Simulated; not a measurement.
# GeSbTe3: energy landscapes

The task, for GeSbTe3: relax the cell, break the symmetry and see whether a relaxation comes back and disturb the structure and relax it again.

Program: an electronic-structure code. Level of theory: DFT LDA, scalar-relativistic, plane waves, PAW. These are calculated values, not measurements.

## (1) The structure to begin with

It takes space group R3m (No. 160, trigonal). The conventional cell has a = 4.207 Å, b = 4.207 Å, c = 29.614 Å, α = 90.00°, β = 90.00°, γ = 120.00°. Ge (site symmetry 3m) is surrounded by 6 Te at 2.86 to 3.14 Å. Sb (site symmetry 3m) has 6 Te at 3.04 to 3.12 Å in its first shell of neighbours. Te (site symmetry 3m) is surrounded by 3 Sb at 3.12 Å and 3 Ge at 3.14 Å. Te (site symmetry 3m) has 3 Sb at 3.04 Å in its first shell of neighbours. Te (site symmetry 3m) has 3 Ge at 2.86 Å in its first shell of neighbours.

Coordinates:

```cif
data_structure
_symmetry_space_group_name_H-M 'R3m:H'
_symmetry_Int_Tables_number 160
_cell_length_a 4.2070
_cell_length_b 4.2070
_cell_length_c 29.6144
_cell_angle_alpha 90.000
_cell_angle_beta 90.000
_cell_angle_gamma 120.000
_cell_volume 453.91
loop_
_atom_site_label
_atom_site_type_symbol
_atom_site_symmetry_multiplicity
_atom_site_Wyckoff_symbol
_atom_site_fract_x
_atom_site_fract_y
_atom_site_fract_z
_atom_site_occupancy
Ge1 Ge 3 a 0.33333 0.66667 0.26449 1
Sb1 Sb 3 a 0.33333 0.66667 0.06437 1
Te1 Te 3 a 0.66667 0.33333 0.33169 1
Te2 Te 3 a 0.66667 0.33333 0.12591 1
Te3 Te 3 a 0.00000 0.00000 0.21354 1
```

The structure comes from the Materials Project (structure only).

## (2) Quick check of gap, pressure and forces

Input file input.yaml:

```yaml
crystal:
  lattice:
    - [2.1034800504, 1.2144447733, 9.8714625907]
    - [-2.1034800504, 1.2144447733, 9.8714625907]
    - [0.0, -2.4288895466, 9.8714625907]
  atoms:
    - { symbol: Ge, position: [0.597823, 0.597823, 0.597823] }
    - { symbol: Sb, position: [0.3977, 0.3977, 0.3977] }
    - { symbol: Te, position: [0.99836, 0.99836, 0.99836] }
    - { symbol: Te, position: [0.792575, 0.792575, 0.792575] }
    - { symbol: Te, position: [0.213543, 0.213543, 0.213543] }
basis:
  ecutwfc: 420
kpoints:
  mp_grid: { grid: [6, 6, 6] }
hamiltonian:
  xc: lda
scf:
  occupations: { method: gaussian, width: 0.1 }
output:
  forces: true
  stress: true
  eigenvalues: true
```

Run with:

```
dft run input.yaml --threads 2 --pin off --max-ram 5120MiB --backend cpu --events-out ev --progress --plain --runs-dir out
```

Standard output (excerpt; [...] marks lines left out):

```text
[...]
SCF converged after 9 iterations
Free energy (F): -31033.385086 eV
[...]
E sigma→0 (E₀):  -31033.378026 eV
Entropy (-TS):   -0.014121 eV (-2.824 meV/atom)
Fermi energy:    8.565736 eV
[...]
--- Forces (eV/Å), atoms counted from 1 ---
  atom   1  Ge     0.00000000    -0.00000000    -0.01335240
  atom   2  Sb     0.00000000     0.00000000     0.04009164
  atom   3  Te     0.00000000     0.00000000    -0.03526593
  atom   4  Te     0.00000000    -0.00000000    -0.17858278
  atom   5  Te     0.00000000     0.00000000     0.18711321
[...]
--- Stress (GPa, compression-positive) ---
       -3.553438       0.000000       0.000000
        0.000000      -3.553438      -0.000000
        0.000000      -0.000000      -3.732895
  P = ⅓ Tr σ = -3.6133 GPa (-36.133 kbar)
--- Band table (eV; the first three rows and the last of 32) ---
[...]
```

Wall time 12 s (2 threads of Intel Xeon Platinum 8259CL at 2.50GHz (Skylake/Cascade Lake), shared host); peak memory 0.54 GiB.

From the probe: pressure -3.6 GPa, largest force 0.19 eV/Å, gap on this mesh none (metal). The gap decides the next run's mesh: 12×12×12 points.

## (3) The relaxation

Edit input.yaml of step 2 so:

```diff
@@ -14,3 +14,3 @@
 kpoints:
-  mp_grid: { grid: [6, 6, 6] }
+  mp_grid: { grid: [12, 12, 12] }
 hamiltonian:
@@ -23 +23,6 @@
   eigenvalues: true
+relax:
+  adjacent_minimum: "off"
+  f_tol: 0.005
+  max_steps: 80
+  cell: { stress_tol: 0.05 }
```

Run with:

```
dft run input.yaml --threads 2 --pin off --max-ram 5120MiB --backend cpu --events-out ev --progress --plain --runs-dir out
```

Standard output:

```text
Warning: RAYON_NUM_THREADS=2 ignored (pool sized by the plan → 2); use --threads N
basis.fft_grid_basis auto: the FFT boxes are laid along the combinations [[1, 0, -1], [0, 1, -1], [0, 0, 1]] of the cell's own vectors, 4.207, 4.207 and 10.166 Å long. The dense box has 30×30×72 points. Along the cell's own vectors, as sized, it would have 72×72×72, 5.76 times as many. Of the 6 symmetry operations that the crystal satisfies within crystal.symmetry.tolerance (time reversal apart; of a slab, those that keep its plane) the dense box along the cell's own vectors carries 6, and the one as laid loses 4 of those. basis.fft_grid_basis: typed keeps the cell's own vectors: state it where this run's energies or levels are differenced outside the engine with another run's, or held beside a run that keeps those vectors.
Engine: dft, x86_64-unknown-linux-gnu
Pseudopotentials: kind: paw
Pseudopotential: Ge, paw, valence charge 14, recommended cutoff 420 eV (normal), Ge.paw
Pseudopotential: Sb, paw, valence charge 15, recommended cutoff 420 eV (normal), Sb.paw
Pseudopotential: Te, paw, valence charge 16, recommended cutoff 420 eV (normal), Te.paw
Functional definition: SPW92
  exchange = slater_x
  correlation = pw_c
Crystal: 5 atoms, lattice volume = 151.303 Å³
Basis set: ecut = 420 eV, 2913 PW (Γ), FFT grids on a1−a3, a2−a3, a3
Bands: 47, of which v1, the nominal top of the filled ones, is band 39 counted from 1 (38 counted from 0)
Symmetry: 6 space group operations
Space group: R3m (ITA 160), of the structure as read, at distance tolerance 5.3e-5 Å
k-points: 189 of 1728 (time reversal used)
Non-local potential: Ge, projectors of the file, l = 0: 2, l = 1: 2, l = 2: 3, l = 3: 1
Non-local potential: Sb, projectors of the file, l = 0: 2, l = 1: 2, l = 2: 2, l = 3: 2
Non-local potential: Te, projectors of the file, l = 0: 2, l = 1: 2, l = 2: 2, l = 3: 2
PAW form: soft (Blöchl's): semilocal exchange-correlation on the pseudo side does not see the compensation charge
PAW frozen core: Ge, regenerated for the run's functional, and the local potential with it (the file was generated under x = pbe(κ = 0.804, μ = 0.2195149727645171), c = pbe(β = 0.06672455060314922))
PAW frozen core: Sb, regenerated for the run's functional, and the local potential with it (the file was generated under x = pbe(κ = 0.804, μ = 0.2195149727645171), c = pbe(β = 0.06672455060314922))
PAW frozen core: Te, regenerated for the run's functional, and the local potential with it (the file was generated under x = pbe(κ = 0.804, μ = 0.2195149727645171), c = pbe(β = 0.06672455060314922))
PAW one-centre angular grid: Ge, 590 points (default); XC on 64 Gauss nodes
PAW one-centre angular grid: Sb, 590 points (default); XC on 64 Gauss nodes
PAW one-centre angular grid: Te, 590 points (default); XC on 64 Gauss nodes
Initial density: superposition of atomic densities (neutral atoms: chi_scale 0, normalization atom), corrected by the library's trained network
Initial wavefunctions: pseudopotential atomic-orbital guess
Functional: x = slater, c = lda
SCF iter   1: F=—  HF=-31033.377944 eV  |F-HF|=—  |Δ(HF+E_count)|=         —  Δρ=5.03e-3  dr2=3.72e-2  ethr=1.77e-3  ⟨swp⟩=9.4  Hψ=37476  notcnv=0
preconditioner: auto → Kerker (q_TF=auto, 2.438 Å⁻¹)  [metal: Δε(μ)=0.020 eV  Ē_g=8.461 eV  σ=0.100 eV  W_gap=0.11  n_scr=42 (ndim 8)  ℏωp=15.7 eV  f_vac=0.010  D(μ)=3.17/eV (n_scr^D=24)]
SCF iter   2: F=—  HF=-31033.365841 eV  |F-HF|=—  |Δ(HF+E_count)|=   1.21e-2  Δρ=2.83e-3  dr2=1.36e-2  ethr=4.84e-5  ⟨swp⟩=1.9  Hψ=10807  notcnv=0
SCF iter   3: F=—  HF=-31033.362758 eV  |F-HF|=—  |Δ(HF+E_count)|=   3.08e-3  Δρ=4.58e-4  dr2=6.78e-4  ethr=1.76e-5  ⟨swp⟩=2.0  Hψ=12918  notcnv=0
SCF iter   4: F=—  HF=-31033.362590 eV  |F-HF|=—  |Δ(HF+E_count)|=   1.68e-4  Δρ=1.92e-4  dr2=1.28e-4  ethr=8.81e-7  ⟨swp⟩=2.0  Hψ=12966  notcnv=0
SCF iter   5: F=—  HF=-31033.362540 eV  |F-HF|=—  |Δ(HF+E_count)|=   5.03e-5  Δρ=6.74e-5  dr2=2.28e-5  ethr=1.66e-7  ⟨swp⟩=2.0  Hψ=11977  notcnv=0
SCF iter   6: F=—  HF=-31033.362535 eV  |F-HF|=—  |Δ(HF+E_count)|=   5.13e-6  Δρ=4.40e-5  dr2=8.51e-6  ethr=2.96e-8  ⟨swp⟩=2.0  Hψ=11225  notcnv=0
SCF iter   7: F=—  HF=-31033.362534 eV  |F-HF|=—  |Δ(HF+E_count)|=   1.29e-6  Δρ=1.70e-5  dr2=1.27e-6  ethr=1.10e-8  ⟨swp⟩=2.1  Hψ=12915  notcnv=0
SCF iter   8: F=—  HF=-31033.362533 eV  |F-HF|=—  |Δ(HF+E_count)|=   2.03e-7  Δρ=5.59e-6  dr2=1.50e-7  ethr=1.65e-9  ⟨swp⟩=2.4  Hψ=12611  notcnv=0
SCF iter   9: F=-31033.362533 eV  HF=-31033.362533 eV  |F-HF|=8.15e-9  |Δ(HF+E_count)|=   2.93e-8  Δρ=2.18e-6  dr2=1.04e-8  ethr=1.30e-10  ⟨swp⟩=10.5  Hψ=38282  notcnv=0
SCF 1 converged in 9 iterations: F = -31033.362533 eV  dr2 = 1.04e-8
relax step   1: F+E_penalty+E_count = -31033.36253330 eV  Δ(F+E_penalty+E_count) = +0.000e0 eV  max|allowed force component| = 2.588e-1 eV/Å  Δτ_max = 0.0000 Å  P = -3.495 GPa  Ω = 151.303 Å³  (9 SCF iters, dr2 threshold 1.00e-7 eV, accepted)
Crystal: 5 atoms, lattice volume = 136.008 Å³
Basis set: ecut = 420 eV, 2685 PW (Γ), FFT grids on a1−a3, a2−a3, a3
Initial density: handed on by an earlier stage of this run
Initial wavefunctions: those handed on with the density
iter 1 solved again at ethr=6.25e-5 eV; its pass at ethr=3.10e-3 eV (dr2=4.81e-2 eV) is discarded
SCF iter   1: F=—  HF=-31033.459980 eV  |F-HF|=—  |Δ(HF+E_count)|=         —  Δρ=3.39e-3  dr2=4.81e-2  ethr=6.25e-5  ⟨swp⟩=2.0  Hψ=45582  notcnv=0
preconditioner: auto → Kerker (q_TF=auto, 2.481 Å⁻¹)  [metal: Δε(μ)=0.020 eV  Ē_g=8.990 eV  σ=0.100 eV  W_gap=0.11  n_scr=36 (ndim 8)  ℏωp=16.5 eV  f_vac=0.003  D(μ)=2.18/eV (n_scr^D=4)]
SCF iter   2: F=—  HF=-31033.454771 eV  |F-HF|=—  |Δ(HF+E_count)|=   5.21e-3  Δρ=2.17e-3  dr2=2.09e-2  ethr=6.25e-5  ⟨swp⟩=1.0  Hψ=8883  notcnv=0
SCF iter   3: F=—  HF=-31033.451005 eV  |F-HF|=—  |Δ(HF+E_count)|=   3.77e-3  Δρ=6.51e-4  dr2=1.18e-3  ethr=2.72e-5  ⟨swp⟩=2.0  Hψ=11715  notcnv=0
SCF iter   4: F=—  HF=-31033.450659 eV  |F-HF|=—  |Δ(HF+E_count)|=   3.46e-4  Δρ=3.11e-4  dr2=3.04e-4  ethr=1.53e-6  ⟨swp⟩=2.0  Hψ=12283  notcnv=0
SCF iter   5: F=—  HF=-31033.450630 eV  |F-HF|=—  |Δ(HF+E_count)|=   2.91e-5  Δρ=8.45e-5  dr2=3.23e-5  ethr=3.95e-7  ⟨swp⟩=2.4  Hψ=11205  notcnv=0
SCF iter   6: F=—  HF=-31033.450627 eV  |F-HF|=—  |Δ(HF+E_count)|=   2.53e-6  Δρ=3.09e-5  dr2=5.15e-6  ethr=4.20e-8  ⟨swp⟩=2.7  Hψ=14536  notcnv=0
SCF iter   7: F=—  HF=-31033.450627 eV  |F-HF|=—  |Δ(HF+E_count)|=   4.86e-7  Δρ=1.42e-5  dr2=9.38e-7  ethr=6.69e-9  ⟨swp⟩=2.4  Hψ=12754  notcnv=0
SCF iter   8: F=-31033.450627 eV  HF=-31033.450627 eV  |F-HF|=6.42e-8  |Δ(HF+E_count)|=   1.47e-7  Δρ=4.37e-6  dr2=8.93e-8  ethr=6.49e-10  ⟨swp⟩=6.5  Hψ=33775  notcnv=0
SCF 2 converged in 8 iterations: F = -31033.450627 eV  dr2 = 8.93e-8
relax step   2: F+E_penalty+E_count = -31033.45062657 eV  Δ(F+E_penalty+E_count) = -8.809e-2 eV  max|allowed force component| = 3.655e-1 eV/Å  Δτ_max = 0.0333 Å  P = +2.566 GPa  Ω = 136.008 Å³  energy of the carried Pulay correction = +3.517e-3 eV  (8 SCF iters, dr2 threshold 5.00e-7 eV, accepted)
Crystal: 5 atoms, lattice volume = 141.079 Å³
Basis set: ecut = 420 eV, 2751 PW (Γ), FFT grids on a1−a3, a2−a3, a3
iter 1 solved again at ethr=9.84e-6 eV; its pass at ethr=3.10e-3 eV (dr2=7.57e-3 eV) is discarded
SCF iter   1: F=—  HF=-31033.499178 eV  |F-HF|=—  |Δ(HF+E_count)|=         —  Δρ=1.50e-3  dr2=7.49e-3  ethr=9.84e-6  ⟨swp⟩=2.0  Hψ=46734  notcnv=0
preconditioner: auto → Kerker (q_TF=auto, 2.466 Å⁻¹)  [metal: Δε(μ)=0.017 eV  Ē_g=8.785 eV  σ=0.100 eV  W_gap=0.09  n_scr=42 (ndim 8)  ℏωp=16.2 eV  f_vac=0.005  D(μ)=2.14/eV (n_scr^D=4)]
SCF iter   2: F=—  HF=-31033.498366 eV  |F-HF|=—  |Δ(HF+E_count)|=   8.12e-4  Δρ=9.77e-4  dr2=3.53e-3  ethr=9.73e-6  ⟨swp⟩=1.0  Hψ=8883  notcnv=0
SCF iter   3: F=—  HF=-31033.497713 eV  |F-HF|=—  |Δ(HF+E_count)|=   6.53e-4  Δρ=2.50e-4  dr2=2.14e-4  ethr=4.59e-6  ⟨swp⟩=2.3  Hψ=10625  notcnv=0
SCF iter   4: F=—  HF=-31033.497681 eV  |F-HF|=—  |Δ(HF+E_count)|=   3.16e-5  Δρ=1.31e-4  dr2=6.11e-5  ethr=2.78e-7  ⟨swp⟩=2.0  Hψ=11321  notcnv=0
SCF iter   5: F=—  HF=-31033.497675 eV  |F-HF|=—  |Δ(HF+E_count)|=   6.66e-6  Δρ=3.26e-5  dr2=8.39e-6  ethr=7.93e-8  ⟨swp⟩=2.0  Hψ=12351  notcnv=0
SCF iter   6: F=—  HF=-31033.497674 eV  |F-HF|=—  |Δ(HF+E_count)|=   5.92e-7  Δρ=1.33e-5  dr2=1.10e-6  ethr=1.09e-8  ⟨swp⟩=1.1  Hψ=8912  notcnv=0
SCF iter   7: F=-31033.497674 eV  HF=-31033.497674 eV  |F-HF|=5.97e-8  |Δ(HF+E_count)|=   8.94e-8  Δρ=5.84e-6  dr2=9.96e-8  ethr=6.49e-10  ⟨swp⟩=6.9  Hψ=34327  notcnv=0
SCF 3 converged in 7 iterations: F = -31033.497674 eV  dr2 = 9.96e-8
relax step   3: F+E_penalty+E_count = -31033.49767394 eV  Δ(F+E_penalty+E_count) = -4.705e-2 eV  max|allowed force component| = 9.954e-2 eV/Å  Δτ_max = 0.0354 Å  P = -0.236 GPa  Ω = 141.079 Å³  energy of the carried Pulay correction = +2.310e-3 eV  (7 SCF iters, dr2 threshold 5.00e-7 eV, accepted)
[... 11 lines left out ...]
relax step   4: F+E_penalty+E_count = -31033.49909361 eV  Δ(F+E_penalty+E_count) = -1.420e-3 eV  max|allowed force component| = 3.191e-2 eV/Å  Δτ_max = 0.0120 Å  P = -0.019 GPa  Ω = 140.697 Å³  energy of the carried Pulay correction = +2.400e-3 eV  (6 SCF iters, dr2 threshold 5.00e-7 eV, accepted)
[... 10 lines left out ...]
relax step   5: F+E_penalty+E_count = -31033.49934037 eV  Δ(F+E_penalty+E_count) = -2.468e-4 eV  max|allowed force component| = 1.006e-2 eV/Å  Δτ_max = 0.0110 Å  P = -0.035 GPa  Ω = 140.897 Å³  energy of the carried Pulay correction = +2.353e-3 eV  (6 SCF iters, dr2 threshold 6.36e-8 eV, accepted)
[... 10 lines left out ...]
relax step   6: F+E_penalty+E_count = -31033.49939011 eV  Δ(F+E_penalty+E_count) = -4.974e-5 eV  max|allowed force component| = 1.175e-3 eV/Å  Δτ_max = 0.0018 Å  P = -0.003 GPa  Ω = 140.831 Å³  energy of the carried Pulay correction = +2.368e-3 eV  (6 SCF iters, dr2 threshold 6.32e-9 eV, accepted)
Initial wavefunctions: pseudopotential atomic-orbital guess (no wavefunctions were taken with the density)
iter 1 solved again at ethr=4.91e-7 eV; its pass at ethr=3.10e-3 eV (dr2=3.78e-4 eV) is discarded
SCF iter   1: F=—  HF=-31033.497061 eV  |F-HF|=—  |Δ(HF+E_count)|=         —  Δρ=8.19e-5  dr2=1.31e-6  ethr=4.91e-7  ⟨swp⟩=3.0  Hψ=59129  notcnv=0
SCF iter   2: F=—  HF=-31033.497062 eV  |F-HF|=—  |Δ(HF+E_count)|=   1.03e-6  Δρ=4.44e-5  dr2=5.26e-7  ethr=1.71e-9  ⟨swp⟩=2.1  Hψ=16164  notcnv=0
SCF iter   3: F=—  HF=-31033.497063 eV  |F-HF|=—  |Δ(HF+E_count)|=   3.24e-7  Δρ=1.06e-5  dr2=5.35e-8  ethr=6.83e-10  ⟨swp⟩=2.5  Hψ=15392  notcnv=0
SCF iter   4: F=—  HF=-31033.497063 eV  |F-HF|=—  |Δ(HF+E_count)|=   9.74e-9  Δρ=2.33e-6  dr2=7.91e-9  ethr=6.95e-11  ⟨swp⟩=2.0  Hψ=12369  notcnv=0
SCF iter   5: F=—  HF=-31033.497063 eV  |F-HF|=—  |Δ(HF+E_count)|=   3.73e-9  Δρ=7.03e-7  dr2=7.10e-10  ethr=1.03e-11  ⟨swp⟩=2.0  Hψ=12292  notcnv=0
SCF iter   6: F=—  HF=-31033.497063 eV  |F-HF|=—  |Δ(HF+E_count)|=  8.00e-11  Δρ=1.20e-7  dr2=7.41e-11  ethr=1.00e-12  ⟨swp⟩=2.0  Hψ=12425  notcnv=0
SCF iter   7: F=-31033.497063 eV  HF=-31033.497063 eV  |F-HF|=2.18e-11  |Δ(HF+E_count)|=  1.46e-11  Δρ=5.52e-8  dr2=1.67e-11  ethr=1.00e-12  ⟨swp⟩=4.9  Hψ=30298  notcnv=0
SCF 7 converged in 7 iterations: F = -31033.497063 eV  dr2 = 1.67e-11
relax step   7: F+E_penalty+E_count = -31033.49706253 eV  Δ(F+E_penalty+E_count) = +2.328e-3 eV  max|allowed force component| = 1.327e-3 eV/Å  Δτ_max = 0.0000 Å  P = -0.005 GPa  Ω = 140.831 Å³  stress off target by 5.22e-3 GPa  SCF on the basis re-selected at this cell (its energy is not comparable with the rows above)  (7 SCF iters)
basis re-selected at this cell: Δ(F+E_penalty+E_count) = +2.328e-3 eV, ΔP = -0.002 GPa vs the last step (what re-selecting the basis moved, of the pressure what is left beyond the Pulay correction that the steps carried, after the strain that the cell walked since its last selection, with what the two solves' SCF thresholds leave and, on support functions, any second-order correction that the steps lacked; it is no measure of the basis error at this ecutwfc). This SCF's stress stands 5.22e-3 GPa from its target on what of the cell is left free (relax.cell.stress_tol is 5.00e-2 GPa) and its largest allowed force component is 1.33e-3 eV/Å (relax.f_tol is 5.00e-3 eV/Å): within both
SCF converged after 7 iterations
Free energy (F): -31033.497063 eV
Harris-Foulkes:  -31033.497063 eV  (|F-HF|=2.18e-11)
Internal energy: -31033.486604 eV  (E = F + TS)
E sigma→0 (E₀):  -31033.491833 eV
Entropy (-TS):   -0.010459 eV (-2.092 meV/atom)
Fermi energy:    9.720264 eV
--- Per-component energies (eV) ---
  E_band       = -1035.386925
  E_kinetic    = 866.008216
  E_local      = -7466.179561  (includes V_loc(G=0)·N_el)
  E_nonlocal   = -130.322892
  E_hartree    = 4062.455287
  E_xc         = -586.221497
  E_vxc        = -478.896904  (∫ρ·V_xc dr)
  E_paw        = -19893.128350  (= ΣΔE_a)
  E_vpaw       = -1950.906067  (= ΣTr[D̂ρ^β])
  E_aug_tail   = -0.000355  (compensation charges beyond the density's cutoff)
  E_ewald      = -7890.600584
  E_core_change = 4.503133  (= ΣΔE_core)
  E_smearing   = -0.010459  (= −TS)
  E_closure    = 0.000000  (closes the sum)
  Σ components = -31033.497063   (vs F -31033.497063, Δ=0.00e0)
--- Forces (eV/Å), atoms counted from 1 ---
  atom   1  Ge     0.00000000    -0.00000000    -0.00030908
  atom   2  Sb    -0.00000000     0.00000000     0.00097047
  atom   3  Te     0.00000000     0.00000000    -0.00132684
  atom   4  Te     0.00000000    -0.00000000    -0.00020732
  atom   5  Te    -0.00000000     0.00000000     0.00087496
  max |Σ_I F_I| component: 2.20e-6 eV/Å
--- Stress (GPa, compression-positive) ---
       -0.005221       0.000000      -0.000000
        0.000000      -0.005221       0.000000
       -0.000000       0.000000      -0.003155
  P = ⅓ Tr σ = -0.0045 GPa (-0.045 kbar)
--- Band table (eV; the first three rows and the last of 189) ---
  k-point 0: bands = ["-26.9990", "-26.9903", "-26.9903", "-26.9578", "-26.9578", "-26.9387", "-26.9365", "-26.9365", "-26.9261", "-26.9261", "-26.8898", "-26.8804", "-26.8804", "-26.8458", "-26.8458", "-19.4815", "-19.4781", "-19.4781", "-19.4673", "-19.4673", "-14.9414", "-14.9414", "-14.9366", "-14.9279", "-14.9279", "-3.7003", "-2.6436", "-2.1789", "1.6952", "2.9607", "7.8642", "8.3941", "8.3941", "8.4064", "8.5728", "8.5728", "9.2543", "9.2543", "10.6699", "10.9447", "10.9447", "11.1585", "12.6387", "12.6635", "12.6635", "14.5602", "15.5908"]
  k-point 1: bands = ["-26.9989", "-26.9904", "-26.9904", "-26.9577", "-26.9575", "-26.9386", "-26.9366", "-26.9365", "-26.9261", "-26.9259", "-26.8897", "-26.8805", "-26.8804", "-26.8458", "-26.8456", "-19.4812", "-19.4786", "-19.4781", "-19.4673", "-19.4668", "-14.9418", "-14.9414", "-14.9364", "-14.9279", "-14.9277", "-3.6275", "-2.5853", "-2.1169", "1.6771", "2.9597", "7.2087", "7.5395", "8.0505", "8.3779", "8.7063", "8.9423", "9.0549", "9.3012", "9.9920", "11.2862", "11.4971", "11.8414", "12.4204", "12.6214", "12.9274", "14.5943", "15.1447"]
  k-point 2: bands = ["-26.9986", "-26.9905", "-26.9904", "-26.9577", "-26.9568", "-26.9383", "-26.9368", "-26.9365", "-26.9261", "-26.9253", "-26.8894", "-26.8807", "-26.8805", "-26.8458", "-26.8449", "-19.4806", "-19.4797", "-19.4781", "-19.4674", "-19.4652", "-14.9429", "-14.9413", "-14.9359", "-14.9280", "-14.9270", "-3.4111", "-2.4165", "-1.9376", "1.5918", "2.9141", "6.3648", "6.6120", "7.2610", "7.6117", "8.2736", "9.0835", "9.1024", "9.1950", "9.9656", "11.4403", "11.7288", "12.0073", "12.7179", "12.8478", "13.7742", "14.1703", "15.2886"]
  k-point 188: bands = ["-26.9990", "-26.9903", "-26.9903", "-26.9578", "-26.9578", "-26.9388", "-26.9365", "-26.9365", "-26.9261", "-26.9261", "-26.8899", "-26.8804", "-26.8804", "-26.8458", "-26.8458", "-19.4815", "-19.4781", "-19.4781", "-19.4673", "-19.4673", "-14.9414", "-14.9414", "-14.9366", "-14.9279", "-14.9279", "-3.5137", "-3.1989", "-1.5848", "0.8947", "4.0030", "6.5859", "8.3493", "8.3493", "8.7648", "8.7648", "9.0112", "9.0112", "9.4632", "10.1906", "11.3195", "11.3195", "11.4703", "12.2564", "12.2564", "12.5982", "14.5770", "15.7610"]
--- Relaxed structure (6 steps of the walk, 6 accepted, 1 SCFs on fresh bases) ---
  F+E_penalty+E_count = -31033.49706253 eV   max|allowed force component| = 1.327e-3 eV/Å   (the final SCF, on the basis selected at the relaxed cell)
  cell:  # Å, volume = 140.8309 Å³
    - [2.0284055527531333, 1.1711004919077541, 9.880924967344482]
    - [-2.0284055527531333, 1.1711004919077541, 9.880924967344482]
    - [2.3710313709695323e-33, -2.3422009838155082, 9.880924967344482]
  atoms:
    - { symbol: Ge, position: [0.5991162793285064, 0.5991162793285064, 0.5991162793285064] }
    - { symbol: Sb, position: [0.3969148661016398, 0.3969148661016398, 0.3969148661016398] }
    - { symbol: Te, position: [0.9973732622542419, 0.9973732622542419, 0.9973732622542419] }
    - { symbol: Te, position: [0.7918276970749901, 0.7918276970749901, 0.7918276970749901] }
    - { symbol: Te, position: [0.21476889524062248, 0.21476889524062248, 0.21476889524062248] }
```

It took 7.7 min on 2 threads of Intel Xeon Platinum 8259CL at 2.50GHz (Skylake/Cascade Lake), shared host; peak memory 1.2 GiB.

Step by step:

| step | E - E(step 1) (eV/cell) | largest force component (eV/Å) | pressure (GPa) | volume (Å³) |
| --- | --- | --- | --- | --- |
| 1 | 0.0000 | 0.2588 | -3.50 | 151.30 |
| 2 | -0.0881 | 0.3655 | 2.57 | 136.01 |
| 3 | -0.1351 | 0.0995 | -0.24 | 141.08 |
| 4 | -0.1366 | 0.0319 | -0.02 | 140.70 |
| 5 | -0.1368 | 0.0101 | -0.04 | 140.90 |
| 6 | -0.1369 | 0.0012 | 0.00 | 140.83 |
| 7 | -0.1345 | 0.0013 | 0.00 | 140.83 |

Step 1 is the start. Step 7 repeats the geometry before it on a plane-wave basis chosen anew for that cell, so its energy need not be comparable with the rows above.

Lengths and angles in the start's conventional setting:

|  | before | after | change |
| --- | --- | --- | --- |
| a (Å) | 4.207 | 4.057 | -3.6 % |
| b (Å) | 4.207 | 4.057 | -3.6 % |
| c (Å) | 29.614 | 29.643 | +0.1 % |
| volume (Å³/atom) | 30.26 | 28.17 | -6.9 % |
| shortest distance (Å) | 2.859 | 2.788 | -2.5 % |
| space group (0.01 Å) | R3m | R3m | same |

The run keeps the 6 symmetry operations of the start, so it could not have lowered the symmetry.

(Part 1 of 2 ends here.)
